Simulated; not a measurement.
# ZrC+ (sextet): PBE, BLYP, r2SCAN, B97M-V, PBE0, B3LYP, wB97M-V, B2PLYP over vertical gaps between states, def2-QZVPP

How well do these functionals follow the top wave-function level for ZrC+ (sextet) over vertical gaps between states?

Method: def2-QZVPP, all electrons in the functionals, frozen cores in the correlation of double hybrids and RPA; program: unnamed code, Gaussian basis.

To be run: PBE, BLYP, r2SCAN, B97M-V, PBE0, B3LYP, wB97M-V, B2PLYP, at charge 1, sextet; charge 1, quartet; charge 1, octet.

### 1 The geometry

The geometry is a PBE0/def2-TZVP stationary point (not a proven minimum). No spin-orbit coupling is included. Elements past krypton take def2 core potentials.

2 atoms, charge 1, spin multiplicity 6.

Atoms are counted from 1 here; the program's logs count them from 0.

Bond lengths: Zr1–C2 2.091 Å.

Geometry (Å):

```xyz
2
CZr
Zr    0.0000    0.0000    0.0000
C     0.0000    0.0000    2.0910
```

No dispersion term is added; B97M-V, wB97M-V hold VV10 nonlocal correlation. B3LYP takes the VWN-RPA correlation.

The geometry shown and the zero of energy belong to the point charge 1, sextet. The yardstick, UCCSD(T), and other wave-function levels (R restricted, U unrestricted, valence and pair active spaces) come from earlier runs.

### 2 PBE, charge 1, sextet

Contents of in.yaml:

```yaml
crystal:
  periodic: [false, false, false]
  atoms:
    - {symbol: Zr, position_ang: [0.000000, 0.000000, 0.000000]}
    - {symbol: C, position_ang: [0.000000, 0.000000, 2.091000]}
basis:
  gaussian: {orbitals: "def2-QZVPP.json"}
total_charge: 1
magnetization: {spin_polarized: true, initial_magnetization: 5}
hamiltonian: {xc: {name: PBE}}
output: {orbitals: {seedname: orbitals}}
```

Run with:

```bash
dft run in.yaml --threads 2 --pin off --events-out ev --progress --plain --max-ram 24576MiB --backend cuda --devices 0, --max-vram 18GiB
```

Standard output:

```text
Functional definition: PBE
  name "PBE"
  cite "Perdew, Burke & Ernzerhof, Phys. Rev. Lett. 77, 3865 (1996) doi:10.1103/PhysRevLett.77.3865"
  parent pbe
  parameter kappa = 0.804
  parameter beta = 0.06672455060314922
  exchange = pbe_x(kappa = kappa, mu = beta*pi^2/3)
  correlation = pbe_c(beta = beta)
537 factors; their error is unknown
mean field evaluation 1: about -2289.7289 eV, gradient 4.0e1 eV
mean field evaluation 2: about -2209.6943 eV, gradient 8.9e1 eV
mean field evaluation 4: about -2296.7523 eV, gradient 2.8e1 eV
mean field evaluation 8: about -2301.9724 eV, gradient 1.3e-1 eV
mean field evaluation 16: about -2301.9707 eV, gradient 4.5e-5 eV
mean field evaluation 32: about -2301.2685 eV, gradient 6.7e0 eV
mean field evaluation 64: about -2300.8890 eV, gradient 5.0e-6 eV
mean field evaluation 96: about -2301.9707 eV, gradient 2.3e-5 eV
mean field evaluation 128: about -2300.8817 eV, gradient 7.4e-1 eV
mean field evaluation 160: about -2301.1580 eV, gradient 6.5e0 eV
mean field -2301.97065307 eV, -84.5958611685 hartree, gradient 1.3e-5 eV, S^2 8.751582; 11 other end points of the search recorded, 0 dependent functions left out
reference -2301.97070191 eV, -84.5958629635 hartree; 11, 6 occupied and 127, 132 virtual orbitals, 537 factors
Total energy: -2301.97070191 eV, -84.5958629635 hartree
```

It took 11 s on 1 × H100 (card shared with other runs) with 2 threads of AMD EPYC 7R13, shared host; peak host memory 0.8 GiB.

From the report: ⟨S²⟩ of the determinant 8.752 (pure sextet: 8.75).

### 3 PBE, charge 1, quartet

Changes to in.yaml since step 2:

```diff
@@ -8,3 +8,3 @@
 total_charge: 1
-magnetization: {spin_polarized: true, initial_magnetization: 5}
+magnetization: {spin_polarized: true, initial_magnetization: 3}
 hamiltonian: {xc: {name: PBE}}
```

Launched as before.

Standard output, shortened:

```text
Functional definition: PBE
  name "PBE"
  cite "Perdew, Burke & Ernzerhof, Phys. Rev. Lett. 77, 3865 (1996) doi:10.1103/PhysRevLett.77.3865"
  parent pbe
[...]
537 factors; their error is unknown
[...]
mean field -2302.48816695 eV, -84.6148794530 hartree, gradient 1.3e-5 eV, S^2 3.758445; 9 other end points of the search recorded, 0 dependent functions left out
reference -2302.48821145 eV, -84.6148810880 hartree; 10, 7 occupied and 128, 131 virtual orbitals, 537 factors
Total energy: -2302.48821145 eV, -84.6148810880 hartree
```

Run time: 40 s. Hardware: 1 × H100 (card shared with other runs) with 2 threads of AMD EPYC 7R13, shared host; peak host memory 0.79 GiB.

From the report: ⟨S²⟩ of the determinant 3.758 (pure quartet: 3.75).

From charge 1, sextet: -49.9 kJ/mol.

### 4 PBE, charge 1, octet

Changes to in.yaml since step 3:

```diff
@@ -8,3 +8,3 @@
 total_charge: 1
-magnetization: {spin_polarized: true, initial_magnetization: 3}
+magnetization: {spin_polarized: true, initial_magnetization: 7}
 hamiltonian: {xc: {name: PBE}}
```

Same command.

Standard output, shortened:

```text
Functional definition: PBE
  name "PBE"
  cite "Perdew, Burke & Ernzerhof, Phys. Rev. Lett. 77, 3865 (1996) doi:10.1103/PhysRevLett.77.3865"
  parent pbe
[...]
537 factors; their error is unknown
[...]
mean field -2293.62262695 eV, -84.2890768672 hartree, gradient 1.2e-5 eV, S^2 15.750778; 21 other end points of the search recorded, 0 dependent functions left out
reference -2293.62267767 eV, -84.2890787311 hartree; 12, 5 occupied and 126, 133 virtual orbitals, 537 factors
Total energy: -2293.62267767 eV, -84.2890787311 hartree
```

Run time: 9 s. Hardware: 1 × H100 (card shared with other runs) with 2 threads of AMD EPYC 7R13, shared host; peak host memory 0.8 GiB.

From the report: ⟨S²⟩ of the determinant 15.751 (pure octet: 15.75).

From charge 1, sextet: +805.5 kJ/mol.

### 5 BLYP, charge 1, sextet

Changes to in.yaml since step 4:

```diff
@@ -8,4 +8,3 @@
 total_charge: 1
-magnetization: {spin_polarized: true, initial_magnetization: 7}
-hamiltonian: {xc: {name: PBE}}
-output: {orbitals: {seedname: orbitals}}
+magnetization: {spin_polarized: true, initial_magnetization: 5}
+hamiltonian: {xc: {name: BLYP}}
```

Launched as before.

Standard output, shortened:

```text
Functional definition: BLYP
  name "BLYP"
  cite "Becke, Phys. Rev. A 38, 3098 (1988) doi:10.1103/PhysRevA.38.3098"
  cite "Lee, Yang & Parr, Phys. Rev. B 37, 785 (1988) doi:10.1103/PhysRevB.37.785"
[...]
537 factors; their error is unknown
[...]
mean field -2302.07143391 eV, -84.5995647962 hartree, gradient 1.7e-5 eV, S^2 8.751887; 14 other end points of the search recorded, 0 dependent functions left out
reference -2302.07170283 eV, -84.5995746786 hartree; 11, 6 occupied and 127, 132 virtual orbitals, 537 factors
Total energy: -2302.07170283 eV, -84.5995746786 hartree
```

Run time: 18 s. Hardware: 1 × H100 (card shared with other runs) with 2 threads of AMD EPYC 7R13, shared host; peak host memory 0.8 GiB.

From the report: ⟨S²⟩ of the determinant 8.752 (pure sextet: 8.75).

### 6 BLYP, charge 1, quartet

Changes to in.yaml since step 5:

```diff
@@ -8,3 +8,3 @@
 total_charge: 1
-magnetization: {spin_polarized: true, initial_magnetization: 5}
+magnetization: {spin_polarized: true, initial_magnetization: 3}
 hamiltonian: {xc: {name: BLYP}}
```

Launched as before.

Standard output, shortened:

```text
Functional definition: BLYP
  name "BLYP"
  cite "Becke, Phys. Rev. A 38, 3098 (1988) doi:10.1103/PhysRevA.38.3098"
  cite "Lee, Yang & Parr, Phys. Rev. B 37, 785 (1988) doi:10.1103/PhysRevB.37.785"
[...]
537 factors; their error is unknown
[...]
mean field -2302.68478899 eV, -84.6221051794 hartree, gradient 1.5e-5 eV, S^2 3.759827; 9 other end points of the search recorded, 0 dependent functions left out
reference -2302.68505733 eV, -84.6221150411 hartree; 10, 7 occupied and 128, 131 virtual orbitals, 537 factors
Total energy: -2302.68505733 eV, -84.6221150411 hartree
```

Wall time 37 s (1 × H100 (card shared with other runs) with 2 threads of AMD EPYC 7R13, shared host); peak host memory 0.79 GiB.

From the report: ⟨S²⟩ of the determinant 3.760 (pure quartet: 3.75).

From charge 1, sextet: -59.2 kJ/mol.

### 7 BLYP, charge 1, octet

Changes to in.yaml since step 6:

```diff
@@ -8,3 +8,3 @@
 total_charge: 1
-magnetization: {spin_polarized: true, initial_magnetization: 3}
+magnetization: {spin_polarized: true, initial_magnetization: 7}
 hamiltonian: {xc: {name: BLYP}}
```

The command is unchanged.

Standard output, shortened:

```text
Functional definition: BLYP
  name "BLYP"
  cite "Becke, Phys. Rev. A 38, 3098 (1988) doi:10.1103/PhysRevA.38.3098"
  cite "Lee, Yang & Parr, Phys. Rev. B 37, 785 (1988) doi:10.1103/PhysRevB.37.785"
[...]
537 factors; their error is unknown
[...]
mean field -2293.14628246 eV, -84.2715715300 hartree, gradient 1.8e-5 eV, S^2 15.750577; 17 other end points of the search recorded, 0 dependent functions left out
reference -2293.14658488 eV, -84.2715826436 hartree; 12, 5 occupied and 126, 133 virtual orbitals, 537 factors
Total energy: -2293.14658488 eV, -84.2715826436 hartree
```

It took 15 s on 1 × H100 (card shared with other runs) with 2 threads of AMD EPYC 7R13, shared host; peak host memory 0.8 GiB.

From the report: ⟨S²⟩ of the determinant 15.751 (pure octet: 15.75).

From charge 1, sextet: +861.1 kJ/mol.

### 8 r2SCAN, charge 1, sextet

Changes to in.yaml since step 7:

```diff
@@ -8,3 +8,3 @@
 total_charge: 1
-magnetization: {spin_polarized: true, initial_magnetization: 7}
-hamiltonian: {xc: {name: BLYP}}
+magnetization: {spin_polarized: true, initial_magnetization: 5}
+hamiltonian: {xc: {name: r2SCAN}}
```

Launched as before.

Standard output, shortened:

```text
Functional definition: r2SCAN
  name "r2SCAN"
  cite "Furness, Kaplan, Ning, Perdew & Sun, J. Phys. Chem. Lett. 11, 8208 (2020) doi:10.1021/acs.jpclett.0c02405"
  cite "Furness, Kaplan, Ning, Perdew & Sun, J. Phys. Chem. Lett. 11, 9248 (2020) doi:10.1021/acs.jpclett.0c03077"
  parent r2scan
[...]
537 factors; their error is unknown
[...]
mean field -2303.36684117 eV, -84.6471701349 hartree, gradient 5.7e-6 eV, S^2 8.753297; 9 other end points of the search recorded, 0 dependent functions left out
reference -2303.36685993 eV, -84.6471708243 hartree; 11, 6 occupied and 127, 132 virtual orbitals, 537 factors
Total energy: -2303.36685993 eV, -84.6471708243 hartree
```

Wall time 17 s (1 × H100 (card shared with other runs) with 2 threads of AMD EPYC 7R13, shared host); peak host memory 0.83 GiB.

From the report: ⟨S²⟩ of the determinant 8.753 (pure sextet: 8.75).

### 9 r2SCAN, charge 1, quartet

Changes to in.yaml since step 8:

```diff
@@ -8,3 +8,3 @@
 total_charge: 1
-magnetization: {spin_polarized: true, initial_magnetization: 5}
+magnetization: {spin_polarized: true, initial_magnetization: 3}
 hamiltonian: {xc: {name: r2SCAN}}
```

The command is unchanged.

Standard output, shortened:

```text
Functional definition: r2SCAN
  name "r2SCAN"
  cite "Furness, Kaplan, Ning, Perdew & Sun, J. Phys. Chem. Lett. 11, 8208 (2020) doi:10.1021/acs.jpclett.0c02405"
  cite "Furness, Kaplan, Ning, Perdew & Sun, J. Phys. Chem. Lett. 11, 9248 (2020) doi:10.1021/acs.jpclett.0c03077"
  parent r2scan
[...]
537 factors; their error is unknown
[...]
mean field -2303.52085462 eV, -84.6528300249 hartree, gradient 4.0e-6 eV, S^2 3.848075; 10 other end points of the search recorded, 0 dependent functions left out
reference -2303.52087266 eV, -84.6528306877 hartree; 10, 7 occupied and 128, 131 virtual orbitals, 537 factors
Total energy: -2303.52087266 eV, -84.6528306877 hartree
```

Wall time 46 s (1 × H100 (card shared with other runs) with 2 threads of AMD EPYC 7R13, shared host); peak host memory 0.82 GiB.

From the report: ⟨S²⟩ of the determinant 3.848 (pure quartet: 3.75).

From charge 1, sextet: -14.9 kJ/mol.

### 10 r2SCAN, charge 1, octet

Changes to in.yaml since step 9:

```diff
@@ -8,3 +8,3 @@
 total_charge: 1
-magnetization: {spin_polarized: true, initial_magnetization: 3}
+magnetization: {spin_polarized: true, initial_magnetization: 7}
 hamiltonian: {xc: {name: r2SCAN}}
```

Same command.

Standard output, shortened:

```text
Functional definition: r2SCAN
  name "r2SCAN"
  cite "Furness, Kaplan, Ning, Perdew & Sun, J. Phys. Chem. Lett. 11, 8208 (2020) doi:10.1021/acs.jpclett.0c02405"
  cite "Furness, Kaplan, Ning, Perdew & Sun, J. Phys. Chem. Lett. 11, 9248 (2020) doi:10.1021/acs.jpclett.0c03077"
  parent r2scan
[...]
537 factors; their error is unknown
[...]
mean field -2295.75959622 eV, -84.3676090392 hartree, gradient 4.0e-6 eV, S^2 15.752059; 20 other end points of the search recorded, 0 dependent functions left out
reference -2295.75961569 eV, -84.3676097547 hartree; 12, 5 occupied and 126, 133 virtual orbitals, 537 factors
Total energy: -2295.75961569 eV, -84.3676097547 hartree
```

Run time: 31 s. Hardware: 1 × H100 (card shared with other runs) with 2 threads of AMD EPYC 7R13, shared host; peak host memory 0.83 GiB.

From the report: ⟨S²⟩ of the determinant 15.752 (pure octet: 15.75).

From charge 1, sextet: +734.0 kJ/mol.

### 11 B97M-V, charge 1, sextet

Changes to in.yaml since step 10:

```diff
@@ -8,3 +8,3 @@
 total_charge: 1
-magnetization: {spin_polarized: true, initial_magnetization: 7}
-hamiltonian: {xc: {name: r2SCAN}}
+magnetization: {spin_polarized: true, initial_magnetization: 5}
+hamiltonian: {xc: {name: B97M-V}}
```

Same command.

Standard output, shortened:

```text
Functional definition: B97M-V
  name "B97M-V"
  cite "Mardirossian & Head-Gordon, J. Chem. Phys. 142, 074111 (2015) doi:10.1063/1.4907719"
  cite "Becke, J. Chem. Phys. 107, 8554 (1997) doi:10.1063/1.475007"
  cite "Vydrov & Van Voorhis, J. Chem. Phys. 133, 244103 (2010) doi:10.1063/1.3521275"
  # Of w^i u^j: cxij and so on, Table III.
[...]
  gx(w, u) = cx00 + cx01*u + cx02*u^2 + (cx10 + cx11*u)*w
  gss(w, u) = css00 + css02*u^2 + css10*w + (css32*w^3 + css42*w^4)*u^2
  gos(w, u) = cos00 + cos01*u + cos03*u^3 + cos10*w + cos32*w^3*u^2
[...]
      + integral(e_c_pw_mod_opposite_spin*gos(b97_w_opposite, b97_u_opposite)) + vv10(b, c)
537 factors; their error is unknown
[...]
mean field -2303.70617998 eV, -84.6596406061 hartree, gradient 3.1e-5 eV, S^2 8.754240; 10 other end points of the search recorded, 0 dependent functions left out
reference -2303.70624971 eV, -84.6596431686 hartree; 11, 6 occupied and 127, 132 virtual orbitals, 537 factors
Total energy: -2303.70624971 eV, -84.6596431686 hartree
```

Run time: 19 s. Hardware: 1 × H100 (card shared with other runs) with 2 threads of AMD EPYC 7R13, shared host; peak host memory 0.93 GiB.

From the report: ⟨S²⟩ of the determinant 8.754 (pure sextet: 8.75).

### 12 B97M-V, charge 1, quartet

Changes to in.yaml since step 11:

```diff
@@ -8,3 +8,3 @@
 total_charge: 1
-magnetization: {spin_polarized: true, initial_magnetization: 5}
+magnetization: {spin_polarized: true, initial_magnetization: 3}
 hamiltonian: {xc: {name: B97M-V}}
```

Launched as before.

Standard output, shortened:

```text
Functional definition: B97M-V
  name "B97M-V"
  cite "Mardirossian & Head-Gordon, J. Chem. Phys. 142, 074111 (2015) doi:10.1063/1.4907719"
  cite "Becke, J. Chem. Phys. 107, 8554 (1997) doi:10.1063/1.475007"
  cite "Vydrov & Van Voorhis, J. Chem. Phys. 133, 244103 (2010) doi:10.1063/1.3521275"
  # Of w^i u^j: cxij and so on, Table III.
[...]
  gx(w, u) = cx00 + cx01*u + cx02*u^2 + (cx10 + cx11*u)*w
  gss(w, u) = css00 + css02*u^2 + css10*w + (css32*w^3 + css42*w^4)*u^2
  gos(w, u) = cos00 + cos01*u + cos03*u^3 + cos10*w + cos32*w^3*u^2
[...]
      + integral(e_c_pw_mod_opposite_spin*gos(b97_w_opposite, b97_u_opposite)) + vv10(b, c)
537 factors; their error is unknown
[...]
mean field -2303.78204901 eV, -84.6624287415 hartree, gradient 1.6e-5 eV, S^2 3.775988; 10 other end points of the search recorded, 0 dependent functions left out
reference -2303.78211181 eV, -84.6624310492 hartree; 10, 7 occupied and 128, 131 virtual orbitals, 537 factors
Total energy: -2303.78211181 eV, -84.6624310492 hartree
```

Run time: 70 s. Hardware: 1 × H100 (card shared with other runs) with 2 threads of AMD EPYC 7R13, shared host; peak host memory 0.92 GiB.

From the report: ⟨S²⟩ of the determinant 3.776 (pure quartet: 3.75).

From charge 1, sextet: -7.3 kJ/mol.

### 13 B97M-V, charge 1, octet

Changes to in.yaml since step 12:

```diff
@@ -8,3 +8,3 @@
 total_charge: 1
-magnetization: {spin_polarized: true, initial_magnetization: 3}
+magnetization: {spin_polarized: true, initial_magnetization: 7}
 hamiltonian: {xc: {name: B97M-V}}
```

Same command.

Standard output, shortened:

```text
Functional definition: B97M-V
  name "B97M-V"
  cite "Mardirossian & Head-Gordon, J. Chem. Phys. 142, 074111 (2015) doi:10.1063/1.4907719"
  cite "Becke, J. Chem. Phys. 107, 8554 (1997) doi:10.1063/1.475007"
  cite "Vydrov & Van Voorhis, J. Chem. Phys. 133, 244103 (2010) doi:10.1063/1.3521275"
  # Of w^i u^j: cxij and so on, Table III.
[...]
  gx(w, u) = cx00 + cx01*u + cx02*u^2 + (cx10 + cx11*u)*w
  gss(w, u) = css00 + css02*u^2 + css10*w + (css32*w^3 + css42*w^4)*u^2
  gos(w, u) = cos00 + cos01*u + cos03*u^3 + cos10*w + cos32*w^3*u^2
[...]
      + integral(e_c_pw_mod_opposite_spin*gos(b97_w_opposite, b97_u_opposite)) + vv10(b, c)
537 factors; their error is unknown
[...]
mean field -2295.12680909 eV, -84.3443545413 hartree, gradient 2.0e-5 eV, S^2 15.751318; 21 other end points of the search recorded, 0 dependent functions left out
reference -2295.12688001 eV, -84.3443571473 hartree; 12, 5 occupied and 126, 133 virtual orbitals, 537 factors
Total energy: -2295.12688001 eV, -84.3443571473 hartree
```

Run time: 62 s. Hardware: 1 × H100 (card shared with other runs) with 2 threads of AMD EPYC 7R13, shared host; peak host memory 0.93 GiB.

From the report: ⟨S²⟩ of the determinant 15.751 (pure octet: 15.75).

From charge 1, sextet: +827.8 kJ/mol.

### 14 PBE0, charge 1, sextet

Changes to in.yaml since step 13:

```diff
@@ -8,3 +8,4 @@
 total_charge: 1
-magnetization: {spin_polarized: true, initial_magnetization: 7}
-hamiltonian: {xc: {name: B97M-V}}
+magnetization: {spin_polarized: true, initial_magnetization: 5}
+hamiltonian: {xc: {name: PBE0}}
+output: {orbitals: {seedname: orbitals}}
```

Same command.

Standard output:

```text
Functional definition: PBE0
  name "PBE0"
  cite "Adamo & Barone, J. Chem. Phys. 110, 6158 (1999) doi:10.1063/1.478522"
  cite "Perdew, Burke & Ernzerhof, Phys. Rev. Lett. 77, 3865 (1996) doi:10.1103/PhysRevLett.77.3865"
  parent pbe
  parameter a = 0.25
  parameter kappa = 0.804
  parameter beta = 0.06672455060314922
  exchange = (1 - a)*pbe_x(kappa = kappa, mu = beta*pi^2/3) + a*exact_x
  correlation = pbe_c(beta = beta)
601 factors; their error is unknown
mean field evaluation 1: about -2296.1019 eV, gradient 3.1e1 eV
mean field evaluation 2: about -2271.3310 eV, gradient 6.5e1 eV
mean field evaluation 4: about -2301.4721 eV, gradient 3.9e0 eV
mean field evaluation 8: about -2301.5618 eV, gradient 6.4e-2 eV
mean field evaluation 16: about -2301.5618 eV, gradient 3.4e-5 eV
mean field evaluation 32: about -2301.5618 eV, gradient 1.3e-5 eV
mean field -2301.56179060 eV, -84.5808357498 hartree, gradient 1.3e-5 eV, S^2 8.752172; 2 other end points of the search recorded, 0 dependent functions left out
reference -2301.56182701 eV, -84.5808370879 hartree; 11, 6 occupied and 127, 132 virtual orbitals, 601 factors
Total energy: -2301.56182701 eV, -84.5808370879 hartree
```

Wall time 6.5 s (1 × H100 (card shared with other runs) with 2 threads of AMD EPYC 7R13, shared host); peak host memory 0.81 GiB.

From the report: ⟨S²⟩ of the determinant 8.752 (pure sextet: 8.75).

### 15 PBE0, charge 1, quartet

Changes to in.yaml since step 14:

```diff
@@ -8,3 +8,3 @@
 total_charge: 1
-magnetization: {spin_polarized: true, initial_magnetization: 5}
+magnetization: {spin_polarized: true, initial_magnetization: 3}
 hamiltonian: {xc: {name: PBE0}}
```

Same command.

Standard output, shortened:

```text
Functional definition: PBE0
  name "PBE0"
  cite "Adamo & Barone, J. Chem. Phys. 110, 6158 (1999) doi:10.1063/1.478522"
  cite "Perdew, Burke & Ernzerhof, Phys. Rev. Lett. 77, 3865 (1996) doi:10.1103/PhysRevLett.77.3865"
  parent pbe
[...]
601 factors; their error is unknown
[...]
mean field -2301.77160037 eV, -84.5885461168 hartree, gradient 2.0e-5 eV, S^2 3.846706; 9 other end points of the search recorded, 0 dependent functions left out
reference -2301.77163324 eV, -84.5885473249 hartree; 10, 7 occupied and 128, 131 virtual orbitals, 601 factors
Total energy: -2301.77163324 eV, -84.5885473249 hartree
```

It took 8 s on 1 × H100 (card shared with other runs) with 2 threads of AMD EPYC 7R13, shared host; peak host memory 0.81 GiB.

From the report: ⟨S²⟩ of the determinant 3.847 (pure quartet: 3.75).

From charge 1, sextet: -20.2 kJ/mol.

### 16 PBE0, charge 1, octet

Changes to in.yaml since step 15:

```diff
@@ -8,3 +8,3 @@
 total_charge: 1
-magnetization: {spin_polarized: true, initial_magnetization: 3}
+magnetization: {spin_polarized: true, initial_magnetization: 7}
 hamiltonian: {xc: {name: PBE0}}
```

Launched as before.

Standard output:

```text
Functional definition: PBE0
  name "PBE0"
  cite "Adamo & Barone, J. Chem. Phys. 110, 6158 (1999) doi:10.1063/1.478522"
  cite "Perdew, Burke & Ernzerhof, Phys. Rev. Lett. 77, 3865 (1996) doi:10.1103/PhysRevLett.77.3865"
  parent pbe
  parameter a = 0.25
  parameter kappa = 0.804
  parameter beta = 0.06672455060314922
  exchange = (1 - a)*pbe_x(kappa = kappa, mu = beta*pi^2/3) + a*exact_x
  correlation = pbe_c(beta = beta)
601 factors; their error is unknown
mean field evaluation 1: about -2292.0787 eV, gradient 1.8e1 eV
mean field evaluation 2: about -2292.8365 eV, gradient 1.2e1 eV
mean field evaluation 4: about -2293.4487 eV, gradient 3.3e-1 eV
mean field evaluation 8: about -2293.4630 eV, gradient 7.7e-2 eV
mean field evaluation 16: about -2293.4938 eV, gradient 5.2e-1 eV
mean field evaluation 32: about -2293.5559 eV, gradient 5.8e-6 eV
mean field -2293.55587468 eV, -84.2866237666 hartree, gradient 5.8e-6 eV, S^2 15.751457; 9 other end points of the search recorded, 0 dependent functions left out
reference -2293.55591285 eV, -84.2866251691 hartree; 12, 5 occupied and 126, 133 virtual orbitals, 601 factors
Total energy: -2293.55591285 eV, -84.2866251691 hartree
```

It took 19 s on 1 × H100 (card shared with other runs) with 2 threads of AMD EPYC 7R13, shared host; peak host memory 0.81 GiB.

From the report: ⟨S²⟩ of the determinant 15.751 (pure octet: 15.75).

From charge 1, sextet: +772.5 kJ/mol.

(Continued in part 2 of 2.)
